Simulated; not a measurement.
# InP: a line through a two-coordinate scan

One line of a two-coordinate grid on InP (P6_3mc, No. 186; 4 atoms in the cell): lattice constant a (and b) is varied, at lattice constant c = 6.754 Å.

Method: DFT LDA, scalar-relativistic, plane waves, PAW.

17 further runs of the same task are left out: 17 set aside as unsound or not needed.

## Step 1: The system as given

Symmetry: P6_3mc, No. 186, hexagonal system. The conventional cell has a = 4.111 Å, b = 4.111 Å, c = 6.754 Å, α = 90.00°, β = 90.00°, γ = 120.00°. In (site symmetry 3m) is surrounded by 4 P at 2.52 to 2.53 Å. P (site symmetry 3m) is surrounded by 4 In at 2.52 to 2.53 Å.

Structure file:

```cif
data_structure
_symmetry_space_group_name_H-M 'P 1'
_symmetry_Int_Tables_number 1
_cell_length_a 4.1109
_cell_length_b 4.1109
_cell_length_c 6.7544
_cell_angle_alpha 90.000
_cell_angle_beta 90.000
_cell_angle_gamma 120.000
_cell_volume 98.85
loop_
_atom_site_label
_atom_site_type_symbol
_atom_site_fract_x
_atom_site_fract_y
_atom_site_fract_z
_atom_site_occupancy
In1 In 0.66667 0.33333 0.50033 1
In2 In 0.33333 0.66667 0.00033 1
P1 P 0.66667 0.33333 0.87467 1
P2 P 0.33333 0.66667 0.37467 1
```

It goes back to an entry of the Materials Project, which need not be the stable form.

This cell was relaxed beforehand with the same method: volume 24.71 Å³/atom, gap on the mesh 0.64 eV.

## Step 2: The scan

The energy is mapped over the lattice constants a and c of the conventional cell.

First coordinate, lattice constant a (and b): 7 values from 3.905 to 4.316 Å. Second coordinate, lattice constant c: 7 values from 6.417 to 7.092 Å.

Nothing else is relaxed (fractional coordinates fixed). Energies count from the relaxed crystal. Points are written as (first, second).

## Step 3: The run at (3.905 Å, 6.754 Å)

input.yaml reads:

```yaml
crystal:
  lattice:
    - [3.9054, 0.0, 0.0]
    - [-1.9527, 3.3821756119, 0.0]
    - [0.0, 0.0, 6.7543678583]
  atoms:
    - { symbol: In, position: [0.6666666667, 0.3333333333, 0.5003281231] }
    - { symbol: In, position: [0.3333333333, 0.6666666667, 0.0003281231] }
    - { symbol: P, position: [0.6666666667, 0.3333333333, 0.8746728769] }
    - { symbol: P, position: [0.3333333333, 0.6666666667, 0.3746728769] }
basis:
  ecutwfc: 420
kpoints:
  mp_grid: { grid: [9, 9, 4] }
hamiltonian:
  xc: lda
  pseudopotentials: { kind: paw, paw: { folder: soft_1 } }
scf:
  occupations: { method: gaussian, width: 0.05 }
output:
  forces: true
  stress: true
  eigenvalues: true
```

Started as:

```sh
> dft run input.yaml --threads 1 --pin off --max-ram 2048MiB --backend cpu --events-out ev --progress --plain --runs-dir out
```

What it wrote, shortened:

```text
Warning: <dir> the record states the generating functional pbe (its physics header spells it `PBE`), which answers neither for hamiltonian.xc's functional nor for the lda family's — results may be inconsistent (PPs are generated against a specific XC)
[...]
Warning: RAYON_NUM_THREADS=1 ignored (pool sized by the plan → 1); use --threads N
[...]
Pseudopotentials: kind: paw
Pseudopotential: In, paw, valence charge 13, recommended cutoff 420 eV (normal), <dir>
Pseudopotential: P, paw, valence charge 5, recommended cutoff 420 eV (normal), <dir>
Functional definition: SPW92
[...]
Crystal: 4 atoms, lattice volume = 89.217 Å³
Basis set: ecut = 420 eV, 1727 PW (Γ)
Bands: 22, of which v1, the nominal top of the filled ones, is band 18 counted from 1 (17 counted from 0)
Symmetry: 12 space group operations
Space group: P63mc (ITA 186), of the structure as read, at distance tolerance 4.5e-5 Å
k-points: 36 of 324 (time reversal used)
[...]
SCF iter   1: F=—  HF=-12367.481709 eV  |F-HF|=—  |Δ(HF+E_count)|=         —  Δρ=3.84e-2  dr2=1.91e0  ethr=3.10e-3  ⟨swp⟩=8.2  Hψ=4735  notcnv=0
[...]
SCF iter   8: F=-12366.836354 eV  HF=-12366.836354 eV  |F-HF|=6.91e-10  |Δ(HF+E_count)|=   3.92e-8  Δρ=1.36e-6  dr2=2.10e-9  ethr=1.84e-10  ⟨swp⟩=3.1  Hψ=2654  notcnv=0
[...]
SCF converged after 8 iterations
Free energy (F): -12366.836354 eV
[...]
E sigma→0 (E₀):  -12366.836354 eV
Fermi energy:    9.020349 eV
[...]
--- Forces (eV/Å), atoms counted from 1 ---
  atom   1  In     0.00000000     0.00000000     0.71339179
  atom   2  In     0.00000000    -0.00000000     0.71339179
  atom   3  P     -0.00000000     0.00000000    -0.71339608
  atom   4  P      0.00000000    -0.00000000    -0.71339608
[...]
--- Stress (GPa, compression-positive) ---
       12.947244      -0.000000       0.000000
       -0.000000      12.947244       0.000000
        0.000000       0.000000       2.812632
  P = ⅓ Tr σ = 9.5690 GPa (95.690 kbar)
--- Band table (eV; the first three rows and the last of 36) ---
  k-point 0: bands = ["-6.2419", "-6.0999", "-6.0999", "-6.0755", "-6.0737", "-6.0737", "-5.8849", "-5.8849", "-5.8421", "-5.8421", "-4.0498", "-2.1405", "1.9085", "7.4766", "7.4766", "8.1871", "8.5437", "8.5437", "9.4952", "10.2294", "12.2035", "12.5165"]
[...]
```

Wall time 6 s (1 thread of AMD EPYC 7R43 (Zen 3), shared host); peak memory 0.38 GiB.

Energy on the map's scale: 87 meV/atom.

## Step 4: Changing settings: xc r2scan, occupations.method tetrahedron_uncorrected, width left out

Changes to input.yaml since step 3:

```diff
@@ -15,9 +15,9 @@
 hamiltonian:
-  xc: lda
+  xc: r2scan
   pseudopotentials: { kind: paw, paw: { folder: soft_1 } }
 scf:
-  occupations: { method: gaussian, width: 0.05 }
+  occupations: { method: tetrahedron_uncorrected }
 output:
   forces: true
+  eigenvalues: true
   stress: true
-  eigenvalues: true
```

Started as:

```sh
> dft run input.yaml --threads 1 --pin off --max-ram 2048MiB --backend cpu --events-out ev --progress --plain --runs-dir out
```

What it wrote, shortened:

```text
Warning: basis.ecutwfc = 420 eV is below the records' recommended 500 eV, and the density's cutoff is lower with it unless basis.ecutrho_ratio is high enough to keep the records' density cutoff: compare with a run at a higher cutoff
Warning: RAYON_NUM_THREADS=1 ignored (pool sized by the plan → 1); use --threads N
[...]
[... 1 set-up line as earlier in the session ...]
Pseudopotential: In, paw, valence charge 13, recommended cutoff 500 eV (meta_gga), <dir>
Pseudopotential: P, paw, valence charge 5, recommended cutoff 500 eV (meta_gga), <dir>
Functional definition: r2SCAN
[...]
Crystal: 4 atoms, lattice volume = 89.217 Å³
Basis set: ecut = 420 eV, 1727 PW (Γ), exchange–correlation on 108×108×192 points (64 copies of the dense FFT grid, shifted against one another)
Bands: 22, of which v1, the nominal top of the filled ones, is band 18 counted from 1 (17 counted from 0)
[... 2 set-up lines as earlier in the session ...]
k-points: 36 of 324 (time reversal used)
[...]
SCF iter   1: F=—  HF=-12743.182676 eV  |F-HF|=—  |Δ(HF+E_count)|=         —  Δρ=4.06e-2  dr2=1.86e0  dr2_τ=7.37e-2  ethr=3.10e-3  ⟨swp⟩=8.0  Hψ=4679  notcnv=0
[...]
SCF iter   7: F=-12742.959956 eV  HF=-12742.959956 eV  |F-HF|=2.22e-8  |Δ(HF+E_count)|=   1.09e-6  Δρ=7.06e-6  dr2=5.04e-8  dr2_τ=1.46e-9  ethr=2.78e-10  ⟨swp⟩=4.2  Hψ=3969  notcnv=0
[...]
SCF converged after 7 iterations
Free energy (F): -12742.959956 eV
[...]
E sigma→0 (E₀):  -12742.959956 eV
Fermi energy:    8.639800 eV
[...]
--- Forces (eV/Å), atoms counted from 1 ---
  atom   1  In    -0.00000000     0.00000000     0.79697234
  atom   2  In    -0.00000000    -0.00000000     0.79697234
  atom   3  P      0.00000000     0.00000000    -0.79696157
  atom   4  P      0.00000000    -0.00000000    -0.79696157
[...]
--- Stress (GPa, compression-positive) ---
       17.604886      -0.000000       0.000000
       -0.000000      17.604886       0.000000
        0.000000       0.000000       6.648551
  P = ⅓ Tr σ = 13.9528 GPa (139.528 kbar)
--- Band table (eV; the first three rows and the last of 36) ---
[... band rows left out ...]
[...]
```

Wall time 10 s (1 thread of AMD EPYC 7R43 (Zen 3), shared host); peak memory 0.5 GiB.

```csv
run,ending,energy change,pressure (GPa),gap (eV),force (eV/Å),cycles,time
step 3,converged,-,9.6,0.95,0.71,8,6 s
variant,converged,not comparable,14.0,1.63,0.80,7,10 s
```

Total energies don't compare across a change of functional; the pressure goes from 9.6 to 14.0 GPa, the gap on the mesh goes from 0.95 to 1.63 eV and the largest force goes from 0.71 to 0.80 eV/Å. The smearing changed too. The cutoff is under what these potentials recommend, as the log warns, so basis error is mixed in. Cost: 7 SCF cycles against 8, 10 s against 6 s.

## Step 5: The run at (3.974 Å, 6.754 Å)

Changes to input.yaml since step 3:

```diff
@@ -2,4 +2,4 @@
   lattice:
-    - [3.9054, 0.0, 0.0]
-    - [-1.9527, 3.3821756119, 0.0]
+    - [3.9739, 0.0, 0.0]
+    - [-1.98695, 3.4414983521, 0.0]
     - [0.0, 0.0, 6.7543678583]
```

Started as:

```sh
> dft run input.yaml --threads 1 --pin off --max-ram 2048MiB --backend cpu --events-out ev --progress --plain --runs-dir out
```

What it wrote, shortened:

```text
Warning: <dir> the record states the generating functional pbe (its physics header spells it `PBE`), which answers neither for hamiltonian.xc's functional nor for the lda family's — results may be inconsistent (PPs are generated against a specific XC)
[...]
Warning: RAYON_NUM_THREADS=1 ignored (pool sized by the plan → 1); use --threads N
[...]
[... 4 set-up lines as earlier in the session ...]
[...]
Crystal: 4 atoms, lattice volume = 92.374 Å³
Basis set: ecut = 420 eV, 1823 PW (Γ)
Bands: 22, of which v1, the nominal top of the filled ones, is band 18 counted from 1 (17 counted from 0)
[... 2 set-up lines as earlier in the session ...]
k-points: 36 of 324 (time reversal used)
[...]
SCF iter   1: F=—  HF=-12367.639514 eV  |F-HF|=—  |Δ(HF+E_count)|=         —  Δρ=3.65e-2  dr2=1.80e0  ethr=3.10e-3  ⟨swp⟩=8.0  Hψ=4637  notcnv=0
[...]
SCF iter   8: F=-12367.039162 eV  HF=-12367.039162 eV  |F-HF|=7.89e-10  |Δ(HF+E_count)|=   3.99e-8  Δρ=1.37e-6  dr2=2.25e-9  ethr=1.90e-10  ⟨swp⟩=3.0  Hψ=2657  notcnv=0
[...]
SCF converged after 8 iterations
Free energy (F): -12367.039162 eV
[...]
E sigma→0 (E₀):  -12367.039162 eV
Fermi energy:    8.459477 eV
[...]
--- Forces (eV/Å), atoms counted from 1 ---
  atom   1  In    -0.00000000     0.00000000     0.42518329
  atom   2  In     0.00000000    -0.00000000     0.42518329
  atom   3  P     -0.00000000     0.00000000    -0.42519258
  atom   4  P      0.00000000    -0.00000000    -0.42519258
[...]
--- Stress (GPa, compression-positive) ---
        7.807037      -0.000000      -0.000000
       -0.000000       7.807037       0.000000
       -0.000000       0.000000       1.666531
  P = ⅓ Tr σ = 5.7602 GPa (57.602 kbar)
--- Band table (eV; the first three rows and the last of 36) ---
  k-point 0: bands = ["-6.6185", "-6.4786", "-6.4786", "-6.4649", "-6.4530", "-6.4530", "-6.2925", "-6.2925", "-6.2516", "-6.2516", "-4.2713", "-2.3924", "1.6157", "6.9425", "6.9425", "7.7566", "8.0144", "8.0144", "8.9026", "9.4970", "11.8062", "11.9389"]
[...]
```

Run time: 6.2 s. Hardware: 1 thread of AMD EPYC 7R43 (Zen 3), shared host; peak memory 0.38 GiB.

On the map this point reads 37 meV/atom.

## Step 6: The run at (4.042 Å, 6.754 Å)

Changes to input.yaml since step 5:

```diff
@@ -2,4 +2,4 @@
   lattice:
-    - [3.9739, 0.0, 0.0]
-    - [-1.98695, 3.4414983521, 0.0]
+    - [4.0424, 0.0, 0.0]
+    - [-2.0212, 3.5008210923, 0.0]
     - [0.0, 0.0, 6.7543678583]
```

Started as:

```sh
> dft run input.yaml --threads 1 --pin off --max-ram 2048MiB --backend cpu --events-out ev --progress --plain --runs-dir out
```

What it wrote, shortened:

```text
[...]
SCF converged after 8 iterations
Free energy (F): -12367.151362 eV
[...]
E sigma→0 (E₀):  -12367.151362 eV
Fermi energy:    7.910400 eV
[...]
--- Forces (eV/Å), atoms counted from 1 ---
  atom   1  In     0.00000000    -0.00000000     0.19047085
  atom   2  In    -0.00000000     0.00000000     0.19047085
  atom   3  P      0.00000000    -0.00000000    -0.19047744
  atom   4  P     -0.00000000     0.00000000    -0.19047744
[...]
--- Stress (GPa, compression-positive) ---
        3.531796      -0.000000       0.000000
        0.000000       3.531796      -0.000000
        0.000000      -0.000000       0.731949
  P = ⅓ Tr σ = 2.5985 GPa (25.985 kbar)
--- Band table (eV; the first three rows and the last of 36) ---
  k-point 0: bands = ["-6.9856", "-6.8468", "-6.8468", "-6.8440", "-6.8219", "-6.8219", "-6.6860", "-6.6860", "-6.6471", "-6.6471", "-4.4824", "-2.6344", "1.3338", "6.4428", "6.4428", "7.3390", "7.5196", "7.5196", "8.2990", "8.8059", "11.3923", "11.3923"]
[...]
```

Wall time 6.7 s (1 thread of AMD EPYC 7R43 (Zen 3), shared host); peak memory 0.38 GiB.

That is 9 meV/atom from the zero.

## Step 7: Point (4.179 Å, 6.754 Å)

Changes to input.yaml since step 6:

```diff
@@ -2,4 +2,4 @@
   lattice:
-    - [4.0424, 0.0, 0.0]
-    - [-2.0212, 3.5008210923, 0.0]
+    - [4.1795, 0.0, 0.0]
+    - [-2.08975, 3.6195531751, 0.0]
     - [0.0, 0.0, 6.7543678583]
@@ -23 +23,5 @@
   eigenvalues: true
+  write_density: true
+  write_potential: true
+  elf: true
+  volumetric_format: npy
```

Started as:

```sh
> dft run input.yaml --threads 1 --pin off --max-ram 2048MiB --backend cpu --events-out ev --progress --plain --runs-dir out
```

What it wrote, shortened:

```text
[...]
SCF converged after 7 iterations
Free energy (F): -12367.154846 eV
[...]
E sigma→0 (E₀):  -12367.154846 eV
Fermi energy:    6.863368 eV
[...]
--- Forces (eV/Å), atoms counted from 1 ---
  atom   1  In     0.00000000     0.00000000    -0.14997269
  atom   2  In     0.00000000    -0.00000000    -0.14997269
  atom   3  P     -0.00000000     0.00000000     0.14996944
  atom   4  P     -0.00000000    -0.00000000     0.14996944
[...]
--- Stress (GPa, compression-positive) ---
       -2.901756      -0.000000      -0.000000
        0.000000      -2.901756       0.000000
       -0.000000       0.000000      -0.647913
  P = ⅓ Tr σ = -2.1505 GPa (-21.505 kbar)
--- Band table (eV; the first three rows and the last of 36) ---
  k-point 0: bands = ["-7.6910", "-7.5705", "-7.5529", "-7.5529", "-7.5295", "-7.5295", "-7.4336", "-7.4336", "-7.3984", "-7.3984", "-4.8785", "-3.0942", "0.7987", "5.5355", "5.5355", "6.5394", "6.6220", "6.6220", "7.1012", "7.5413", "10.3830", "10.3830"]
[...]
```

Wall time 7.7 s (1 thread of AMD EPYC 7R43 (Zen 3), shared host); peak memory 0.4 GiB.

Density in a lattice plane of the grid's cell (edges 4.18 and 6.75 Å, at 0.333 of the third edge), which holds In and P.

Values in e/Å³, 12 rows by 8 columns:
```
0.23 0.16 0.17 0.30 0.68 0.34 0.53 0.56
0.16 0.08 0.09 0.24 0.61 0.36 0.52 0.49
0.08 0.04 0.04 0.12 0.37 0.68 0.60 0.27
0.06 0.03 0.03 0.09 0.25 0.47 0.41 0.18
0.10 0.06 0.06 0.15 0.87 3.72 2.76 0.42
0.19 0.14 0.14 0.27 2.50 9.62 7.28 1.03
0.23 0.22 0.22 0.25 0.87 3.67 2.72 0.46
0.16 0.19 0.18 0.15 0.18 0.28 0.25 0.16
0.08 0.11 0.10 0.07 0.05 0.05 0.05 0.06
0.06 0.08 0.07 0.05 0.04 0.03 0.03 0.04
0.10 0.13 0.12 0.10 0.10 0.12 0.12 0.10
0.19 0.21 0.20 0.21 0.36 0.51 0.48 0.30
```
Columns run along the first of these edges and rows up along the second, over one cell in 8 and 12 even steps from the bottom left corner. Atoms in the plane (fractional): In at (0.67, 0.50), P at (0.67, 0.87).

ELF in the same plane.

Values, 12 rows by 8 columns:
```
0.54 0.23 0.27 0.71 0.81 0.06 0.32 0.85
0.53 0.18 0.24 0.67 0.73 0.10 0.28 0.78
0.29 0.06 0.10 0.44 0.77 0.88 0.86 0.69
0.13 0.03 0.05 0.21 0.35 0.35 0.36 0.33
0.21 0.16 0.17 0.22 0.25 0.12 0.16 0.24
0.34 0.49 0.47 0.25 0.18 0.00 0.02 0.24
0.54 0.67 0.66 0.38 0.23 0.12 0.17 0.23
0.53 0.60 0.60 0.44 0.24 0.24 0.23 0.28
0.29 0.43 0.40 0.22 0.11 0.10 0.09 0.13
0.13 0.22 0.20 0.10 0.05 0.04 0.04 0.06
0.21 0.22 0.22 0.22 0.34 0.42 0.41 0.29
0.34 0.22 0.23 0.48 0.78 0.75 0.77 0.73
```
Columns run along the first of these edges and rows up along the second, over one cell in 8 and 12 even steps from the bottom left corner. Atoms in the plane (fractional): In at (0.67, 0.50), P at (0.67, 0.87).

Both are smooth fields of the valence electrons: close to the nuclei they are not physical.

Outside the cores ELF peaks at 0.90 on the P–In line, 0.9 Å from P; 0.90 in the shell around P, 0.7 Å from P.

On the map this point reads 8 meV/atom.

## Step 8: The run at (4.248 Å, 6.754 Å)

Changes to input.yaml since step 7:

```diff
@@ -2,4 +2,4 @@
   lattice:
-    - [4.1795, 0.0, 0.0]
-    - [-2.08975, 3.6195531751, 0.0]
+    - [4.248, 0.0, 0.0]
+    - [-2.124, 3.6788759153, 0.0]
     - [0.0, 0.0, 6.7543678583]
@@ -23,5 +23 @@
   eigenvalues: true
-  write_density: true
-  write_potential: true
-  elf: true
-  volumetric_format: npy
```

Started as:

```sh
> dft run input.yaml --threads 1 --pin off --max-ram 2048MiB --backend cpu --events-out ev --progress --plain --runs-dir out
```

What it wrote, shortened:

```text
Warning: <dir> the record states the generating functional pbe (its physics header spells it `PBE`), which answers neither for hamiltonian.xc's functional nor for the lda family's — results may be inconsistent (PPs are generated against a specific XC)
[...]
Warning: RAYON_NUM_THREADS=1 ignored (pool sized by the plan → 1); use --threads N
[...]
[... 4 set-up lines as earlier in the session ...]
[...]
Crystal: 4 atoms, lattice volume = 105.556 Å³
Basis set: ecut = 420 eV, 2045 PW (Γ)
Bands: 22, of which v1, the nominal top of the filled ones, is band 18 counted from 1 (17 counted from 0)
[... 1 set-up line as earlier in the session ...]
Space group: P63mc (ITA 186), of the structure as read, at distance tolerance 4.7e-5 Å
k-points: 36 of 324 (time reversal used)
[...]
SCF iter   1: F=—  HF=-12367.541005 eV  |F-HF|=—  |Δ(HF+E_count)|=         —  Δρ=3.06e-2  dr2=1.48e0  ethr=3.10e-3  ⟨swp⟩=7.1  Hψ=4198  notcnv=0
[...]
SCF iter   7: F=-12367.067956 eV  HF=-12367.067956 eV  |F-HF|=2.52e-8  |Δ(HF+E_count)|=   9.57e-7  Δρ=7.22e-6  dr2=8.08e-8  ethr=2.78e-10  ⟨swp⟩=9.0  Hψ=4297  notcnv=0
[...]
SCF converged after 7 iterations
Free energy (F): -12367.067956 eV
[...]
E sigma→0 (E₀):  -12367.067956 eV
Entropy (-TS):   -0.000000 eV (-0.000 meV/atom)
Fermi energy:    6.371610 eV
[...]
--- Forces (eV/Å), atoms counted from 1 ---
  atom   1  In     0.00000000     0.00000000    -0.26850386
  atom   2  In    -0.00000000    -0.00000000    -0.26850386
  atom   3  P     -0.00000000     0.00000000     0.26849675
  atom   4  P      0.00000000    -0.00000000     0.26849675
[...]
--- Stress (GPa, compression-positive) ---
       -5.253340       0.000000       0.000000
        0.000000      -5.253340      -0.000000
        0.000000       0.000000      -1.149129
  P = ⅓ Tr σ = -3.8853 GPa (-38.853 kbar)
--- Band table (eV; the first three rows and the last of 36) ---
  k-point 0: bands = ["-8.0285", "-7.9171", "-7.8904", "-7.8904", "-7.8679", "-7.8679", "-7.7878", "-7.7878", "-7.7545", "-7.7545", "-5.0652", "-3.3140", "0.5447", "5.1238", "5.1238", "6.1562", "6.2148", "6.2148", "6.5230", "6.9658", "9.9172", "9.9172"]
[...]
```

Wall time 6 s (1 thread of AMD EPYC 7R43 (Zen 3), shared host); peak memory 0.39 GiB.

That is 30 meV/atom from the zero.

## Step 9: Point (4.316 Å, 6.754 Å)

Changes to input.yaml since step 8:

```diff
@@ -2,4 +2,4 @@
   lattice:
-    - [4.248, 0.0, 0.0]
-    - [-2.124, 3.6788759153, 0.0]
+    - [4.3165, 0.0, 0.0]
+    - [-2.15825, 3.7381986554, 0.0]
     - [0.0, 0.0, 6.7543678583]
```

Started as:

```sh
> dft run input.yaml --threads 1 --pin off --max-ram 2048MiB --backend cpu --events-out ev --progress --plain --runs-dir out
```

What it wrote, shortened:

```text
[...]
SCF converged after 8 iterations
Free energy (F): -12366.934422 eV
[...]
E sigma→0 (E₀):  -12366.934402 eV
Entropy (-TS):   -0.000038 eV (-0.010 meV/atom)
Fermi energy:    5.905534 eV
[...]
--- Forces (eV/Å), atoms counted from 1 ---
  atom   1  In     0.00000000    -0.00000000    -0.35985357
  atom   2  In     0.00000000     0.00000000    -0.35985357
  atom   3  P     -0.00000000    -0.00000000     0.35985187
  atom   4  P     -0.00000000     0.00000000     0.35985187
[...]
--- Stress (GPa, compression-positive) ---
       -7.136468       0.000000      -0.000000
       -0.000000      -7.136468       0.000000
       -0.000000       0.000000      -1.552507
  P = ⅓ Tr σ = -5.2751 GPa (-52.751 kbar)
--- Band table (eV; the first three rows and the last of 36) ---
  k-point 0: bands = ["-8.3559", "-8.2529", "-8.2178", "-8.2178", "-8.1962", "-8.1962", "-8.1296", "-8.1296", "-8.0982", "-8.0982", "-5.2455", "-3.5287", "0.2990", "4.7367", "4.7367", "5.7789", "5.8322", "5.8322", "5.9682", "6.4256", "9.4750", "9.4750"]
[...]
```

It took 7.4 s on 1 thread of AMD EPYC 7R43 (Zen 3), shared host; peak memory 0.39 GiB.

Energy on the map's scale: 63 meV/atom.

## Step 10: Results

```
lattice constant a (and b) (Å)  step  energy (meV/atom)  slope (meV/atom per Å)  pressure (GPa)  band gap on the k-mesh (eV)  largest force on an atom (eV/Å)
                         3.905     3                 87                    −923             9.6                         0.95                             0.71
                         3.974     5                 37                    −566             5.8                         0.89                             0.42
                         4.042     6                  9                    −261             2.6                         0.78                             0.19
                         4.111     –                  0                       0             0.0                         0.64                             0.00
                         4.179     7                  8                     221            −2.1                         0.48                             0.15
                         4.248     8                 30                     407            −3.9                         0.31                             0.27
                         4.316     9                 63                     562            −5.3                         0.14                             0.36
```

Energies count from the relaxed crystal. Rows without a step come from runs not printed here or follow by symmetry. Slopes come from the forces (and the stress, where the cell changes), not from differences of energies.

```csv
run,outcome
"step 4, run with xc r2scan, occupations.method tetrahedron_uncorrected, width left out (against step 3)",converged; the pressure goes from 9.6 to 14.0 GPa; the gap on the mesh goes from 0.95 to 1.63 eV
```

What this shows: Along the line the energy is lowest at 4.111 Å, 0 meV/atom from the zero. A fit to energies and slopes at the lowest point and its two neighbours puts the minimum at 4.1109 Å, with a curvature of about 3500 meV/atom per Å². The highest point computed, at 3.905 Å, lies 87 meV/atom above the lowest. This is one cut through a surface in two coordinates; it holds the lowest point sampled, which need not be a minimum. A rigid map gives upper bounds: relaxing the other coordinates can only lower a point. The gap on the mesh closes on part of the grid.

These are semilocal Kohn-Sham gaps, which aren't the measured quantity. Such gaps usually fall short of the measured ones.
